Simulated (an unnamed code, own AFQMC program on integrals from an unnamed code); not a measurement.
**CrSi+ (doublet): quantum Monte Carlo beside coupled cluster at distance Cr1–Si2 = 2.316 Å, def2-TZVP**

How near does AFQMC come to the top of the ladder for CrSi+ (doublet)?

The runs use the unnamed code, Gaussian basis, and an in-house AFQMC program on its integrals; all values are calculated; def2-TZVP, frozen cores.

The runs, in order: CCSD(T) on UHF; PBE (unrestricted); r2SCAN (unrestricted); PBE0 (unrestricted); B3LYP (unrestricted); wB97M-V (unrestricted); B2PLYP (unrestricted); Phaseless AFQMC, CISD trial on UHF; Phaseless AFQMC, single-determinant trial on UHF; CCSD(T) on ROHF; CCSDT(Q) on ROHF; Phaseless AFQMC, CISD trial on ROHF; Phaseless AFQMC, single-determinant trial on ROHF.

21 further runs of the same task are left out: 3 for a known fault of the program, 18 that didn't finish.

## 1. The geometry

The geometry derives from a PBE0/def2-TZVP stationary point (not a proven minimum). One bond is set to the value named and the two fragments are kept rigid.

2 atoms, charge 1, spin multiplicity 2.

Atoms are counted from 1 here; the program's logs count them from 0.

Bond lengths: Cr1–Si2 2.316 Å.

As a file:

```xyz
2

Cr    0.00000    0.00000    0.00000
Si    0.00000    0.00000    2.31600
```

## 2. CCSD(T) on UHF

Input file in.yaml:

```yaml
crystal:
  periodic: [false, false, false]
  atoms:
    - {symbol: Cr, position_ang: [0.000000, 0.000000, 0.000000]}
    - {symbol: Si, position_ang: [0.000000, 0.000000, 2.316000]}
basis:
  gaussian: {orbitals: def2-TZVP}
total_charge: 1
magnetization: {spin_polarized: true, initial_magnetization: 1}
correlation: {method: ccsd_t, electrons: outside_noble_gas, hamiltonian_folder: ham}
```

Command:

```console
$ dft run in.yaml --threads 1 --pin off --events-out ev --progress --plain --max-ram 24576MiB --backend cuda --devices 0, --max-vram 18GiB
```

The log of the run, cut to the lines that bear on the results:

```text
Functional definition: HF
  name "HF"
  cite "Fock, Z. Phys. 61, 126 (1930) doi:10.1007/BF01340294"
  parent pbe
[...]
643 factors; integrals over basis functions are off by at most 7.2e-4 eV
[...]
mean field -36243.65344579 eV, -1331.9296973023 hartree, gradient 2.4e-6 eV, S^2 3.622821; 29 other end points of the search recorded, 0 dependent functions left out
determinant -36243.65344579 eV, -1331.9296973023 hartree, with singles and doubles -36247.85994195 eV, -1332.0842831847 hartree
determinant -36243.43603369 eV, -1331.9217075549 hartree, with singles and doubles -36247.83067735 eV, -1332.0832077307 hartree
determinant -36243.39207049 eV, -1331.9200919371 hartree, with singles and doubles -36247.68973231 eV, -1332.0780280960 hartree
determinant -36242.24684580 eV, -1331.8780057060 hartree, with singles and doubles -36247.04923345 eV, -1332.0544901970 hartree
determinant -36242.19306036 eV, -1331.8760291275 hartree, with singles and doubles -36247.32053151 eV, -1332.0644602167 hartree
determinant -36242.00819646 eV, -1331.8692355044 hartree, with singles and doubles -36246.38343755 eV, -1332.0300226489 hartree
determinant -36242.00723597 eV, -1331.8692002071 hartree, with singles and doubles -36246.39111156 eV, -1332.0303046634 hartree
determinant -36241.89226546 eV, -1331.8649751186 hartree, with singles and doubles -36246.24236595 eV, -1332.0248383630 hartree
[...]
determinant -36242.00819646 eV, -1331.8692355044 hartree, with singles and doubles -36246.51495220 eV, -1332.0348557229 hartree
determinant -36242.00723597 eV, -1331.8692002071 hartree, with singles and doubles -36246.50617271 eV, -1332.0345330829 hartree
determinant -36241.89226546 eV, -1331.8649751186 hartree, with singles and doubles -36246.36077994 eV, -1332.0291899969 hartree
determinant -36241.87484710 eV, -1331.8643350057 hartree, with singles and doubles -36246.88007803 eV, -1332.0482738500 hartree
determinant -36241.72519557 eV, -1331.8588354134 hartree, with singles and doubles -36246.62351350 eV, -1332.0388452773 hartree
determinant -36241.62440339 eV, -1331.8551313692 hartree, with singles and doubles -36246.84635009 eV, -1332.0470343710 hartree
determinant -36241.37308002 eV, -1331.8458954059 hartree, with singles and doubles -36246.23828701 eV, -1332.0246884647 hartree
determinant -36240.20754286 eV, -1331.8030627053 hartree, with singles and doubles -36245.47200424 eV, -1331.9965280926 hartree
[...]
14 core orbitals not correlated: weight in the atoms' cores, before any rotation towards them, 0.999 or more for the frozen orbitals, at most 0.000 for the correlated occupied ones
reference -36241.44455183 eV, -1331.8485219463 hartree; 5, 4 occupied and 63, 64 virtual orbitals, 643 factors
second order -4.23035242 eV of doubles, -0.00000000 eV of singles
cycle   1  -6.67092311 eV  change   -5.1e-6 eV  update   1.1e-5
perturbative correction -0.99768745 eV, -0.0366643377 hartree
WARN: the results are in doubt because among natural orbitals the method converges to other amplitudes
Total energy: -36249.11316240 eV, -1332.1303381867 hartree
In doubt: among natural orbitals the method converges to other amplitudes
```

Wall time 25 s (1 × NVIDIA H100 80GB HBM3 with 1 thread of AMD EPYC 7R13 (Zen 3), shared host); peak host memory 1.7 GiB.

From the report: ⟨S²⟩ of the determinant 3.065 (pure doublet: 0.75); correlation -7.6686 eV; T1 0.278; largest double amplitude 0.18. The determinant is far from a pure spin state, so its energy mixes those of several spin states (harmless only where they are near-degenerate, as at dissociation). The program marks this result as in doubt; its last lines say why.

This run also writes the integrals to the folder ham.

## 3. PBE (unrestricted)

in.yaml: that of step 2 with these lines changed.

```diff
@@ -9,2 +9,3 @@
 magnetization: {spin_polarized: true, initial_magnetization: 1}
-correlation: {method: ccsd_t, electrons: outside_noble_gas, hamiltonian_folder: ham}
+hamiltonian: {xc: {name: PBE}}
+output: {orbitals: {seedname: orbitals}}
```

Command:

```console
$ dft run in.yaml --threads 1 --pin off --events-out ev --progress --plain --max-ram 8192MiB --backend cpu
```

The log of the run, cut to the lines that bear on the results:

```text
Functional definition: PBE
  name "PBE"
  cite "Perdew, Burke & Ernzerhof, Phys. Rev. Lett. 77, 3865 (1996) doi:10.1103/PhysRevLett.77.3865"
  parent pbe
[...]
681 factors; their error is unknown
[...]
mean field -36277.92258549 eV, -1333.1890649576 hartree, gradient 6.9e-6 eV, S^2 2.792734; 30 other end points of the search recorded, 0 dependent functions left out
reference -36277.92262408 eV, -1333.1890663757 hartree; 19, 18 occupied and 63, 64 virtual orbitals, 681 factors
Total energy: -36277.92262408 eV, -1333.1890663757 hartree
```

It took 48 s on 1 thread of AMD EPYC 7R13 (Zen 3), shared host; peak memory 1.7 GiB.

From the report: ⟨S²⟩ of the determinant 2.793 (pure doublet: 0.75). The determinant is far from a pure spin state, so its energy mixes those of several spin states (harmless only where they are near-degenerate, as at dissociation).

## 4. r2SCAN (unrestricted)

in.yaml: that of step 3 with these lines changed.

```diff
@@ -9,3 +9,2 @@
 magnetization: {spin_polarized: true, initial_magnetization: 1}
-hamiltonian: {xc: {name: PBE}}
-output: {orbitals: {seedname: orbitals}}
+hamiltonian: {xc: {name: r2SCAN}}
```

The command is unchanged.

The log of the run, cut to the lines that bear on the results:

```text
Functional definition: r2SCAN
  name "r2SCAN"
  cite "Furness, Kaplan, Ning, Perdew & Sun, J. Phys. Chem. Lett. 11, 8208 (2020) doi:10.1021/acs.jpclett.0c02405"
  cite "Furness, Kaplan, Ning, Perdew & Sun, J. Phys. Chem. Lett. 11, 9248 (2020) doi:10.1021/acs.jpclett.0c03077"
  parent r2scan
[...]
681 factors; their error is unknown
[...]
mean field -36286.55663177 eV, -1333.5063603061 hartree, gradient 4.0e-6 eV, S^2 3.165518; 22 other end points of the search recorded, 0 dependent functions left out
reference -36286.55664604 eV, -1333.5063608305 hartree; 19, 18 occupied and 63, 64 virtual orbitals, 681 factors
Total energy: -36286.55664604 eV, -1333.5063608305 hartree
```

Wall time 76 s (1 thread of AMD EPYC 7R13 (Zen 3), shared host); peak memory 1.7 GiB.

From the report: ⟨S²⟩ of the determinant 3.166 (pure doublet: 0.75). The determinant is far from a pure spin state, so its energy mixes those of several spin states (harmless only where they are near-degenerate, as at dissociation).

## 5. PBE0 (unrestricted)

in.yaml: that of step 4 with these lines changed.

```diff
@@ -9,2 +9,3 @@
 magnetization: {spin_polarized: true, initial_magnetization: 1}
-hamiltonian: {xc: {name: r2SCAN}}
+hamiltonian: {xc: {name: PBE0}}
+output: {orbitals: {seedname: orbitals}}
```

Launched as before.

The log of the run, cut to the lines that bear on the results:

```text
Functional definition: PBE0
  name "PBE0"
  cite "Adamo & Barone, J. Chem. Phys. 110, 6158 (1999) doi:10.1063/1.478522"
  cite "Perdew, Burke & Ernzerhof, Phys. Rev. Lett. 77, 3865 (1996) doi:10.1103/PhysRevLett.77.3865"
  parent pbe
[...]
757 factors; their error is unknown
[...]
mean field -36278.89547784 eV, -1333.2248180922 hartree, gradient 9.2e-7 eV, S^2 3.351985; 14 other end points of the search recorded, 0 dependent functions left out
reference -36278.89550611 eV, -1333.2248191310 hartree; 19, 18 occupied and 63, 64 virtual orbitals, 757 factors
Total energy: -36278.89550611 eV, -1333.2248191310 hartree
```

It took 43 s on 1 thread of AMD EPYC 7R13 (Zen 3), shared host; peak memory 1.7 GiB.

From the report: ⟨S²⟩ of the determinant 3.352 (pure doublet: 0.75). The determinant is far from a pure spin state, so its energy mixes those of several spin states (harmless only where they are near-degenerate, as at dissociation).

## 6. B3LYP (unrestricted)

in.yaml: that of step 5 with these lines changed.

```diff
@@ -9,3 +9,2 @@
 magnetization: {spin_polarized: true, initial_magnetization: 1}
-hamiltonian: {xc: {name: PBE0}}
-output: {orbitals: {seedname: orbitals}}
+hamiltonian: {xc: {name: B3LYP}}
```

The command is unchanged.

The log of the run, cut to the lines that bear on the results:

```text
Functional definition: B3LYP
  name "B3LYP"
  cite "Stephens, Devlin, Chabalowski & Frisch, J. Phys. Chem. 98, 11623 (1994) doi:10.1021/j100096a001"
  cite "Becke, Phys. Rev. A 38, 3098 (1988) doi:10.1103/PhysRevA.38.3098"
  cite "Lee, Yang & Parr, Phys. Rev. B 37, 785 (1988) doi:10.1103/PhysRevB.37.785"
  cite "Vosko, Wilk & Nusair, Can. J. Phys. 58, 1200 (1980) doi:10.1139/p80-159"
[...]
747 factors; their error is unknown
[...]
mean field -36289.04882660 eV, -1333.5979467767 hartree, gradient 6.4e-6 eV, S^2 3.234962; 16 other end points of the search recorded, 0 dependent functions left out
reference -36289.04902172 eV, -1333.5979539472 hartree; 19, 18 occupied and 63, 64 virtual orbitals, 747 factors
Total energy: -36289.04902172 eV, -1333.5979539472 hartree
```

Run time: 56 s. Hardware: 1 thread of AMD EPYC 7R13 (Zen 3), shared host; peak memory 1.7 GiB.

From the report: ⟨S²⟩ of the determinant 3.235 (pure doublet: 0.75). The determinant is far from a pure spin state, so its energy mixes those of several spin states (harmless only where they are near-degenerate, as at dissociation).

## 7. wB97M-V (unrestricted)

in.yaml: that of step 6 with these lines changed.

```diff
@@ -9,2 +9,3 @@
 magnetization: {spin_polarized: true, initial_magnetization: 1}
-hamiltonian: {xc: {name: B3LYP}}
+hamiltonian: {xc: {name: wB97M-V}}
+output: {orbitals: {seedname: orbitals}}
```

Launched as before.

The log of the run, cut to the lines that bear on the results:

```text
Functional definition: wB97M-V
  name "wB97M-V"
  cite "Mardirossian & Head-Gordon, J. Chem. Phys. 144, 214110 (2016) doi:10.1063/1.4952647"
  cite "Becke, J. Chem. Phys. 107, 8554 (1997) doi:10.1063/1.475007"
  cite "Vydrov & Van Voorhis, J. Chem. Phys. 133, 244103 (2010) doi:10.1063/1.3521275"
  # Of w^i u^j: cxij and so on, Table III.
[...]
  gx(w, u) = 1 - cx + cx01*u + cx10*w
  gss(w, u) = css00 + css04*u^4 + css10*w + css20*w^2 + css43*w^4*u^3
  gos(w, u) = cos00 + cos10*w + (cos20 + cos21*u)*w^2 + (cos60 + cos61*u)*w^6
[...]
      + integral(e_c_pw_mod_opposite_spin*gos(b97_w_opposite, b97_u_opposite)) + vv10(b, c)
711 factors; their error is unknown
146 factors; integrals over basis functions are off by at most 2.1e-4 eV
[...]
mean field -36285.41146898 eV, -1333.4642763496 hartree, gradient 3.7e-6 eV, S^2 3.368959; 15 other end points of the search recorded, 0 dependent functions left out
reference -36285.41150826 eV, -1333.4642777932 hartree; 19, 18 occupied and 63, 64 virtual orbitals, 711 factors
Total energy: -36285.41150826 eV, -1333.4642777932 hartree
```

Wall time 4.6 min (1 thread of AMD EPYC 7R13 (Zen 3), shared host); peak memory 1.7 GiB.

From the report: ⟨S²⟩ of the determinant 3.369 (pure doublet: 0.75). The determinant is far from a pure spin state, so its energy mixes those of several spin states (harmless only where they are near-degenerate, as at dissociation).

## 8. B2PLYP (unrestricted)

in.yaml: that of step 7 with these lines changed.

```diff
@@ -9,3 +9,3 @@
 magnetization: {spin_polarized: true, initial_magnetization: 1}
-hamiltonian: {xc: {name: wB97M-V}}
-output: {orbitals: {seedname: orbitals}}
+hamiltonian: {xc: {name: B2PLYP}}
+correlation: {electrons: outside_noble_gas}
```

Same command.

The log of the run, cut to the lines that bear on the results:

```text
Functional definition: B2PLYP
  name "B2PLYP"
  cite "Grimme, J. Chem. Phys. 124, 034108 (2006) doi:10.1063/1.2148954"
  cite "Becke, Phys. Rev. A 38, 3098 (1988) doi:10.1103/PhysRevA.38.3098"
  cite "Lee, Yang & Parr, Phys. Rev. B 37, 785 (1988) doi:10.1103/PhysRevB.37.785"
[...]
643 factors; integrals over basis functions are off by at most 7.2e-4 eV
[...]
mean field -36275.47687099 eV, -1333.0991866077 hartree, gradient 1.0e-6 eV, S^2 3.531035; 18 other end points of the search recorded, 0 dependent functions left out
14 core orbitals not correlated: weight in the atoms' cores, before any rotation towards them, 1.000 or more for the frozen orbitals, at most 0.000 for the correlated occupied ones
reference -36275.47699443 eV, -1333.0991911438 hartree; 5, 4 occupied and 63, 64 virtual orbitals, 643 factors
second order -5.89017014 eV of doubles, -0.00000000 eV of singles
Total energy: -36277.06734037 eV, -1333.1576352790 hartree
```

Run time: 71 s. Hardware: 1 thread of AMD EPYC 7R13 (Zen 3), shared host; peak memory 1.7 GiB.

From the report: ⟨S²⟩ of the determinant 3.531 (pure doublet: 0.75). The determinant is far from a pure spin state, so its energy mixes those of several spin states (harmless only where they are near-degenerate, as at dissociation).

## 9. Phaseless AFQMC, CISD trial on UHF

It reads the integrals that the CCSD(T) run on this determinant wrote.

Command:

```console
$ afqmc ham --method phaseless --trial cisd --walkers 3500 --populations 20 --least-time 60 --time-step 0.005 --steps-per-block 50 --equilibration-blocks 40 --max-blocks 4000 --target-error 0.00018 --factor-cut 1e-05 --start spin_pure --seed 9135 --release-times 0.24,0.6,1.2,2,3,4.2 --release-step 0.04 --release-every 3 --taylor-order 6
```

The log of the run:

```text
orbitals 68  electrons 5 4  factors 535 of 643
reference energy -1331.84852195 Eh
CCSD correlation -0.24515256 Eh in 39 cycles, weight of the determinant in the CISD state 0.2871
energy of the start -1332.094479 Eh
 block  time / (1/Eh)  mean weight  energy / Eh
     1     0.250  0.9993  -1332.081289
     2     0.500  0.9996  -1332.078839
     3     0.750  0.9998  -1332.079091
     4     1.000  1.0001  -1332.079690
     5     1.250  0.9999  -1332.080628
     6     1.500  1.0000  -1332.081639
     7     1.750  0.9997  -1332.083302
     8     2.000  0.9999  -1332.083643
     9     2.250  1.0000  -1332.084425
    10     2.500  0.9999  -1332.084828
    13     3.250  0.9998  -1332.085670
    17     4.250  0.9998  -1332.089424
    21     5.250  1.0004  -1332.089607
    25     6.250  0.9994  -1332.087229
    29     7.250  0.9998  -1332.085949
    33     8.250  1.0000  -1332.088039
    37     9.250  1.0001  -1332.084054
    41    10.250  1.0001  -1332.085513
    45    11.250  1.0001  -1332.080987
    49    12.250  1.0003  -1332.086032
    53    13.250  0.9996  -1332.081953
    57    14.250  1.0001  -1332.085546
    61    15.250  1.0001  -1332.080670
    65    16.250  0.9998  -1332.081080
    69    17.250  1.0001  -1332.087057
    73    18.250  1.0000  -1332.084207
    77    19.250  0.9994  -1332.078948
    81    20.250  1.0006  -1332.078253
    85    21.250  1.0001  -1332.087161
    89    22.250  0.9990  -1332.080537
    93    23.250  0.9994  -1332.081242
    97    24.250  1.0002  -1332.081865
   101    25.250  0.9997  -1332.084135
   105    26.250  1.0007  -1332.081339
   109    27.250  1.0001  -1332.081322
   113    28.250  1.0003  -1332.084495
   117    29.250  0.9997  -1332.076940
   121    30.250  1.0002  -1332.081661
   125    31.250  0.9993  -1332.086944
   129    32.250  0.9996  -1332.081292
   133    33.250  0.9999  -1332.082913
   137    34.250  0.9995  -1332.083462
   141    35.250  0.9998  -1332.084469
   145    36.250  0.9999  -1332.083299
   149    37.250  0.9996  -1332.089070
   153    38.250  1.0005  -1332.085323
   157    39.250  1.0001  -1332.088043
   161    40.250  1.0001  -1332.081285
   165    41.250  0.9998  -1332.080327
   169    42.250  1.0004  -1332.086483
   173    43.250  1.0004  -1332.086825
   177    44.250  0.9996  -1332.084662
   181    45.250  0.9997  -1332.085032
   185    46.250  0.9997  -1332.084209
error from the spread of 20 populations
released: time / (1/Eh)  energy / Eh  error  mean overlap
  0.24  -1332.085997  0.000774  1.0009
  0.60  -1332.088628  0.000432  0.9991
  1.20  -1332.094259  0.001768  1.0001
  2.00  -1332.091788  0.002183  1.0034
  3.00  -1332.096469  0.001409  1.0013
  4.20  -1332.100761  0.003795  1.0117
energy -1332.083461 +/- 0.000458 Eh
```

Energy -36247.8376 ± 0.0125 eV. Caveats: constraint bias not in the error; error above the target; other amplitudes.

## 10. Phaseless AFQMC, single-determinant trial on UHF

It reads the integrals that the CCSD(T) run on this determinant wrote.

Command:

```console
$ afqmc ham --method phaseless --trial hf --walkers 3500 --populations 20 --least-time 40 --time-step 0.005 --steps-per-block 20 --equilibration-blocks 160 --max-blocks 4000 --target-error 0.0009000000000000001 --factor-cut 1e-05 --start spin_pure --seed 1203 --taylor-order 6
```

The log of the run:

```text
orbitals 68  electrons 5 4  factors 535 of 643
reference energy -1331.84852195 Eh
CCSD correlation -0.24515256 Eh in 39 cycles, weight of the determinant in the CISD state 0.2871
energy of the start -1331.842834 Eh
 block  time / (1/Eh)  mean weight  energy / Eh
     1     0.100  1.0002  -1331.885472
     2     0.200  1.0005  -1331.914574
     3     0.300  1.0009  -1331.936137
     4     0.400  1.0009  -1331.952771
     5     0.500  1.0014  -1331.965761
     6     0.600  1.0007  -1331.975768
     7     0.700  1.0004  -1331.984172
     8     0.800  1.0007  -1331.992363
     9     0.900  1.0006  -1331.996589
    10     1.000  1.0005  -1332.003731
    19     1.900  1.0000  -1332.033641
    28     2.800  0.9998  -1332.045196
    37     3.700  0.9999  -1332.046072
    46     4.600  0.9999  -1332.054166
    55     5.500  1.0000  -1332.050571
    64     6.400  0.9998  -1332.052151
    73     7.300  0.9993  -1332.052679
    82     8.200  1.0003  -1332.059032
    91     9.100  1.0000  -1332.050603
   100    10.000  0.9996  -1332.046849
   109    10.900  1.0003  -1332.045161
   118    11.800  1.0000  -1332.044597
   127    12.700  0.9999  -1332.043423
   136    13.600  1.0000  -1332.038956
   145    14.500  0.9994  -1332.041586
   154    15.400  0.9999  -1332.040460
   163    16.300  1.0003  -1332.046806
   172    17.200  1.0000  -1332.044912
   181    18.100  1.0000  -1332.042989
   190    19.000  1.0002  -1332.048523
   199    19.900  0.9998  -1332.038965
   208    20.800  1.0005  -1332.043444
   217    21.700  1.0005  -1332.044891
   226    22.600  1.0003  -1332.040938
   235    23.500  1.0005  -1332.045958
   244    24.400  1.0004  -1332.043314
   253    25.300  1.0003  -1332.042153
   262    26.200  1.0001  -1332.044029
   271    27.100  1.0004  -1332.037716
   280    28.000  0.9985  -1332.048167
   289    28.900  0.9998  -1332.045634
   298    29.800  0.9992  -1332.039553
   307    30.700  1.0005  -1332.041765
   316    31.600  0.9996  -1332.039657
   325    32.500  0.9995  -1332.035739
   334    33.400  0.9998  -1332.047590
   343    34.300  1.0006  -1332.041732
   352    35.200  1.0001  -1332.038512
   361    36.100  1.0002  -1332.037701
   370    37.000  1.0002  -1332.039342
   379    37.900  1.0001  -1332.042804
error from the spread of 20 populations
energy -1332.042357 +/- 0.001209 Eh
```

Energy -36246.7191 ± 0.0329 eV. Caveats: constraint bias not in the error; other amplitudes.

[end of part 1 of 2]
